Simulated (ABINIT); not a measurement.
The system is Zr2BN.

```
Zr N B
1.0
     1.66778    0.96289    5.53544
    -1.66778    0.96289    5.53544
     0.00000   -1.92579    5.53544
Zr N B
2 1 1
Direct
  0.74754 0.74754 0.74754
  0.25246 0.25246 0.25246
  0.00000 0.00000 0.00000
  0.50000 0.50000 0.50000
```

The cell comes from a database or a generator and needn't be the stable form of this composition.

Base run:

```yaml
Program: ABINIT 10.8.3 (patched build)
Functional: PBEsol
Potentials_or_basis: PseudoDojo NC SR PBEsol v0.4.1 standard
Cutoff: 1143 eV
k_mesh: 9 × 9 × 9
Occupations: fermi-dirac, width 0.05 eV
Spin: no spin polarisation
```

Its results: band gap on the k mesh none (metal or under the smearing width); pressure -5.2 GPa; largest force 0.262 eV/Å.

The run is repeated on the same cell with these changes: functional from PBEsol to LDA; potentials or basis from PseudoDojo NC SR PBEsol v0.4.1 standard to JTH PAW LDA v2.0; cutoff from 1143 eV to 707 eV. What comes out?

Band gap on the k mesh none (metal or under the smearing width); pressure -9.5 GPa; largest force 0.311 eV/Å.

Not every run made on this cell is shown here.

Wall times with 4 atoms in the input: LDA band structure, 96 s; PBEsol band structure, 4.1 min. They ran on 4 MPI ranks of Arm Neoverse V2. Launch command: `mpirun --bind-to none -np 4 abinit run.abi > log 2>&1`. Each time covers all that its run computed. The hosts were shared with other jobs, which can slow a run.
